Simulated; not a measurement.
# CH₆BNSi: one molecule under many settings

How do the results and run time of CH₆BNSi respond when the settings are drawn wide?

Computed with an electronic-structure code, Gaussian basis. Level: the settings change from run to run.

## Step 1: The molecule

The structure was relaxed beforehand with PBE0-D4 in a triple-zeta def2 set.

SMILES `B[SiH2]N=C`, 10 atoms, charge 0, spin multiplicity 1.

Atoms are counted from 1 here; the program's logs count them from 0.

Bond lengths: B1–Si2 2.005 Å, B1–H5 1.197 Å, B1–H6 1.194 Å, Si2–N3 1.747 Å, Si2–H7 1.491 Å, Si2–H8 1.502 Å, N3–C4 1.257 Å, C4–H9 1.097 Å, C4–H10 1.103 Å. Angles: Si2–B1–H5 118.9°, Si2–B1–H6 123.4°, H5–B1–H6 117.8°, B1–Si2–N3 112.6°, B1–Si2–H7 108.4°, B1–Si2–H8 109.6°, N3–Si2–H7 106.9°, N3–Si2–H8 111.4°, H7–Si2–H8 107.8°, Si2–N3–C4 124.3°, N3–C4–H9 120.4°, N3–C4–H10 124.2°, H9–C4–H10 115.4°.

## Step 2: revPBE/pcseg-2

Set apart from the defaults: D4 dispersion.

File in.yaml:

```yaml
crystal:
  periodic: [false, false, false]
  atoms:
    - {symbol: B, position_ang: [-1.809650, 0.616986, -0.808685]}
    - {symbol: Si, position_ang: [-0.103143, -0.419344, -0.626370]}
    - {symbol: N, position_ang: [1.129045, 0.465196, 0.241097]}
    - {symbol: C, position_ang: [1.662968, 0.072978, 1.309208]}
    - {symbol: H, position_ang: [-2.730421, 0.117195, -1.387362]}
    - {symbol: H, position_ang: [-1.959035, 1.718421, -0.371255]}
    - {symbol: H, position_ang: [0.433353, -0.684451, -1.992134]}
    - {symbol: H, position_ang: [-0.384811, -1.745189, 0.021404]}
    - {symbol: H, position_ang: [2.423253, 0.686462, 1.807168]}
    - {symbol: H, position_ang: [1.421340, -0.879353, 1.809830]}
basis:
  gaussian: {orbitals: pcseg-2}
hamiltonian: {xc: {name: revPBE}, dispersion: d4}
output: {forces: true}
```

Launch:

```bash
$ dft run in.yaml --threads 2 --pin off --events-out ev --progress --plain --max-ram 4352MiB
```

The program printed, cut to the lines that bear on the results:

```text
Functional definition: revPBE
  name "revPBE"
  cite "Zhang & Yang, Phys. Rev. Lett. 80, 890 (1998) doi:10.1103/PhysRevLett.80.890"
  cite "Perdew, Burke & Ernzerhof, Phys. Rev. Lett. 77, 3865 (1996) doi:10.1103/PhysRevLett.77.3865"
[...]
1060 factors; their error is unknown
[...]
mean field -11176.11124012 eV, -410.7145126340 hartree, gradient 1.3e-5 eV, S^2 0.000000; 0 other end points of the search recorded, 0 dependent functions left out
[...]
reference -11176.11131838 eV, -410.7145155102 hartree; 19, 19 occupied and 189, 189 virtual orbitals, 1060 factors
Total energy: -11176.66820601 eV, -410.7349807532 hartree
Atom 0 at    -1.809650     0.616986    -0.808685 Å, force     0.033009    -0.016407    -0.009521 eV/Å
Atom 1 at    -0.103143    -0.419344    -0.626370 Å, force    -0.213310    -0.030588    -0.082791 eV/Å
Atom 2 at     1.129045     0.465196     0.241097 Å, force    -0.172758     0.511783    -0.723798 eV/Å
Atom 3 at     1.662968     0.072978     1.309208 Å, force     0.328405    -0.208367     0.639672 eV/Å
Atom 4 at    -2.730421     0.117195    -1.387362 Å, force    -0.117479    -0.070407    -0.069217 eV/Å
Atom 5 at    -1.959035     1.718421    -0.371255 Å, force    -0.011759     0.136872     0.059627 eV/Å
Atom 6 at     0.433353    -0.684451    -1.992134 Å, force     0.058240    -0.037018    -0.164923 eV/Å
Atom 7 at    -0.384811    -1.745189     0.021404 Å, force    -0.051401    -0.180046     0.055766 eV/Å
Atom 8 at     2.423253     0.686462     1.807168 Å, force     0.181477     0.132774     0.139704 eV/Å
Atom 9 at     1.421340    -0.879353     1.809830 Å, force    -0.034424    -0.238595     0.155482 eV/Å
Dipole moment:    -0.017366    -0.135147     0.195929 e Å
```

Run time: 2.3 s. Hardware: 2 threads of AMD EPYC 7B13, shared host.

Largest force 0.903 eV/Å, dipole 1.15 D.

## Step 3: wB97X/def2-mTZVP

Options: density fitting with cc-pVTZ-jkfit.

Edit in.yaml of step 2 so:

```diff
@@ -14,4 +14,3 @@
 basis:
-  gaussian: {orbitals: pcseg-2}
-hamiltonian: {xc: {name: revPBE}, dispersion: d4}
-output: {forces: true}
+  gaussian: {orbitals: def2-mTZVP, fitting: {mean_field: cc-pVTZ-jkfit}}
+hamiltonian: {xc: {name: wB97X}}
```

Launched as before.

The program printed, cut to the lines that bear on the results:

```text
Functional definition: wB97X
  name "wB97X"
  cite "Chai & Head-Gordon, J. Chem. Phys. 128, 084106 (2008) doi:10.1063/1.2834918"
  cite "Becke, J. Chem. Phys. 107, 8554 (1997) doi:10.1063/1.475007"
[...]
  # The coefficients of nought are those of the uniform gas.
[...]
      + exact_x_lr(omega)
[...]
      + integral(e_c_pw_opposite_spin*poly(b97_u_opposite, 1, cos1, cos2, cos3, cos4))
538 factors; integrals over basis functions are off by at most 2.5e-1 eV
538 factors; integrals over basis functions are off by at most 7.8e-7 eV
[...]
mean field -11176.98290522 eV, -410.7465457356 hartree, gradient 5.4e-5 eV, S^2 0.000000; 0 other end points of the search recorded, 0 dependent functions left out
reference -11176.98286523 eV, -410.7465442659 hartree; 19, 19 occupied and 78, 78 virtual orbitals, 538 factors
Total energy: -11176.98286523 eV, -410.7465442659 hartree
```

It took 2.5 s on 2 threads of AMD EPYC 7B13, shared host.

## Step 4: wPBEh/ANO-RCC-VTZP

Options: charge +1, multiplicity 2, the search for lower states set to light.

Edit in.yaml of step 3 so:

```diff
@@ -14,3 +14,6 @@
 basis:
-  gaussian: {orbitals: def2-mTZVP, fitting: {mean_field: cc-pVTZ-jkfit}}
-hamiltonian: {xc: {name: wB97X}}
+  gaussian: {orbitals: ANO-RCC-VTZP}
+total_charge: 1
+magnetization: {spin_polarized: true, initial_magnetization: 1}
+hamiltonian: {xc: {name: wPBEh}}
+scf: {lower_state_search: light}
```

Same command.

The program printed, cut to the lines that bear on the results:

```text
Functional definition: wPBEh
  name "wPBEh"
  cite "Heyd, Scuseria & Ernzerhof, J. Chem. Phys. 118, 8207 (2003) doi:10.1063/1.1564060"
  cite "Krukau, Vydrov, Izmaylov & Scuseria, J. Chem. Phys. 125, 224106 (2006) doi:10.1063/1.2404663"
  cite "Heyd & Scuseria, J. Chem. Phys. 120, 7274 (2004) doi:10.1063/1.1668634"
  cite "Ernzerhof & Perdew, J. Chem. Phys. 109, 3313 (1998) doi:10.1063/1.476928"
  cite "Perdew, Burke & Ernzerhof, Phys. Rev. Lett. 77, 3865 (1996) doi:10.1103/PhysRevLett.77.3865"
  parent pbe
[...]
1437 factors; their error is unknown
123 factors; integrals over basis functions are off by at most 1.1e-6 eV
[...]
mean field -11180.69258429 eV, -410.8828739270 hartree, gradient 2.7e-5 eV, S^2 0.762592; 3 other end points of the search recorded, 0 dependent functions left out
reference -11180.69263019 eV, -410.8828756138 hartree; 19, 18 occupied and 189, 190 virtual orbitals, 1437 factors
Total energy: -11180.69263019 eV, -410.8828756138 hartree
Relativity: scalar
```

It took 16 s on 2 threads of AMD EPYC 7B13, shared host; peak memory 0.8 GiB.

⟨S²⟩ 0.763.

## Step 5: wB97X-V/def2-TZVP

Options: atoms shaken by 0.15 Å, the search for lower states set to off.

File in.yaml:

```yaml
crystal:
  periodic: [false, false, false]
  atoms:
    - {symbol: B, position_ang: [-1.691219, 0.614605, -0.794551]}
    - {symbol: Si, position_ang: [-0.115524, -0.347066, -0.490479]}
    - {symbol: N, position_ang: [1.144818, 0.355230, 0.295847]}
    - {symbol: C, position_ang: [1.692033, 0.028936, 1.619350]}
    - {symbol: H, position_ang: [-2.690621, 0.231164, -1.407171]}
    - {symbol: H, position_ang: [-1.863018, 1.776680, -0.312712]}
    - {symbol: H, position_ang: [0.383514, -0.776323, -1.752934]}
    - {symbol: H, position_ang: [-0.477683, -1.719927, 0.130380]}
    - {symbol: H, position_ang: [2.296215, 0.681350, 1.894442]}
    - {symbol: H, position_ang: [1.379865, -0.702885, 1.636635]}
basis:
  gaussian: {orbitals: def2-TZVP}
hamiltonian: {xc: {name: wB97X-V}}
scf: {lower_state_search: off}
output: {forces: true}
```

Launched as before.

The program printed, cut to the lines that bear on the results:

```text
Functional definition: wB97X-V
  name "wB97X-V"
  cite "Mardirossian & Head-Gordon, Phys. Chem. Chem. Phys. 16, 9904 (2014) doi:10.1039/C3CP54374A"
  cite "Becke, J. Chem. Phys. 107, 8554 (1997) doi:10.1063/1.475007"
  cite "Vydrov & Van Voorhis, J. Chem. Phys. 133, 244103 (2010) doi:10.1063/1.3521275"
[...]
      + integral(e_c_pw_opposite_spin*poly(b97_u_opposite, cos0, cos1)) + vv10(b, c)
[...]
1020 factors; their error is unknown
293 factors; integrals over basis functions are off by at most 1.5e-5 eV
[...]
mean field -11170.65242065 eV, -410.5139047187 hartree, gradient 6.8e-6 eV, S^2 0.000000; 0 other end points of the search recorded, 0 dependent functions left out
[...]
reference -11170.65241832 eV, -410.5139046330 hartree; 19, 19 occupied and 147, 147 virtual orbitals, 1020 factors
Total energy: -11170.65241832 eV, -410.5139046330 hartree
[...]
Atom 1 at    -0.115524    -0.347066    -0.490479 Å, force    -0.349730    -3.818554     0.037153 eV/Å
Atom 2 at     1.144818     0.355230     0.295847 Å, force     4.756177     1.708801     7.569802 eV/Å
Atom 3 at     1.692033     0.028936     1.619350 Å, force     0.285730    18.565102   -13.450488 eV/Å
Atom 4 at    -2.690621     0.231164    -1.407171 Å, force     0.860012    -0.037382     0.291948 eV/Å
Atom 5 at    -1.863018     1.776680    -0.312712 Å, force     0.247249    -1.206499    -0.541987 eV/Å
Atom 6 at     0.383514    -0.776323    -1.752934 Å, force     0.512725    -0.219578    -1.397259 eV/Å
Atom 7 at    -0.477683    -1.719927     0.130380 Å, force    -0.133834     0.591420    -0.048928 eV/Å
Atom 8 at     2.296215     0.681350     1.894442 Å, force     5.601341     5.133189     3.468657 eV/Å
Atom 9 at     1.379865    -0.702885     1.636635 Å, force    -8.734179   -23.523145     3.868244 eV/Å
Dipole moment:     0.132880    -0.022445     0.372240 e Å
Checks for a lower state left out: stability, starts, cluster_reference, orbital_swaps, neighbouring_geometries, increment
```

Wall time 5 s (2 threads of AMD EPYC 7B13, shared host).

Largest force 25.389 eV/Å, dipole 1.90 D.

## Step 6: BHLYP/STO-3G

Set apart from the defaults: charge -1, multiplicity 2, D3(BJ) dispersion.

File in.yaml:

```yaml
crystal:
  periodic: [false, false, false]
  atoms:
    - {symbol: B, position_ang: [-1.809650, 0.616986, -0.808685]}
    - {symbol: Si, position_ang: [-0.103143, -0.419344, -0.626370]}
    - {symbol: N, position_ang: [1.129045, 0.465196, 0.241097]}
    - {symbol: C, position_ang: [1.662968, 0.072978, 1.309208]}
    - {symbol: H, position_ang: [-2.730421, 0.117195, -1.387362]}
    - {symbol: H, position_ang: [-1.959035, 1.718421, -0.371255]}
    - {symbol: H, position_ang: [0.433353, -0.684451, -1.992134]}
    - {symbol: H, position_ang: [-0.384811, -1.745189, 0.021404]}
    - {symbol: H, position_ang: [2.423253, 0.686462, 1.807168]}
    - {symbol: H, position_ang: [1.421340, -0.879353, 1.809830]}
basis:
  gaussian: {orbitals: STO-3G}
total_charge: -1
magnetization: {spin_polarized: true, initial_magnetization: 1}
hamiltonian: {xc: {name: BHLYP}, dispersion: d3bj}
output: {forces: true}
```

The command is unchanged.

The program printed, cut to the lines that bear on the results:

```text
Functional definition: BHLYP
  name "BHLYP"
  cite "Becke, J. Chem. Phys. 98, 1372 (1993) doi:10.1063/1.464304"
  cite "Becke, Phys. Rev. A 38, 3098 (1988) doi:10.1103/PhysRevA.38.3098"
  cite "Lee, Yang & Parr, Phys. Rev. B 37, 785 (1988) doi:10.1103/PhysRevB.37.785"
[...]
381 factors; integrals over basis functions are off by at most 5.0e-5 eV
[...]
mean field -11038.90250040 eV, -405.6721844529 hartree, gradient 2.8e-5 eV, S^2 0.756078; 0 other end points of the search recorded, 0 dependent functions left out
[...]
reference -11038.90263015 eV, -405.6721892212 hartree; 20, 19 occupied and 10, 11 virtual orbitals, 381 factors
Total energy: -11039.17171196 eV, -405.6820777950 hartree
Atom 0 at    -1.809650     0.616986    -0.808685 Å, force     0.061572     0.120190     0.102981 eV/Å
Atom 1 at    -0.103143    -0.419344    -0.626370 Å, force    -4.331978    -0.096366    -1.648202 eV/Å
Atom 2 at     1.129045     0.465196     0.241097 Å, force     0.893841     0.890968    -1.041353 eV/Å
Atom 3 at     1.662968     0.072978     1.309208 Å, force     0.282901    -0.578296     1.002442 eV/Å
Atom 4 at    -2.730421     0.117195    -1.387362 Å, force     0.913483     0.212693     0.495026 eV/Å
Atom 5 at    -1.959035     1.718421    -0.371255 Å, force     0.337115    -0.952702    -0.281890 eV/Å
Atom 6 at     0.433353    -0.684451    -1.992134 Å, force     0.391381    -0.272658     1.305469 eV/Å
Atom 7 at    -0.384811    -1.745189     0.021404 Å, force     1.168001     0.741701    -0.535517 eV/Å
Atom 8 at     2.423253     0.686462     1.807168 Å, force     0.098996    -0.048839     0.313260 eV/Å
Atom 9 at     1.421340    -0.879353     1.809830 Å, force     0.184688    -0.016692     0.287784 eV/Å
Dipole moment:     1.263101    -0.573581     0.555069 e Å
```

Run time: 1.1 s. Hardware: 2 threads of AMD EPYC 7B13, shared host.

Largest force 4.636 eV/Å, ⟨S²⟩ 0.756.

[end of part 1 of 2]
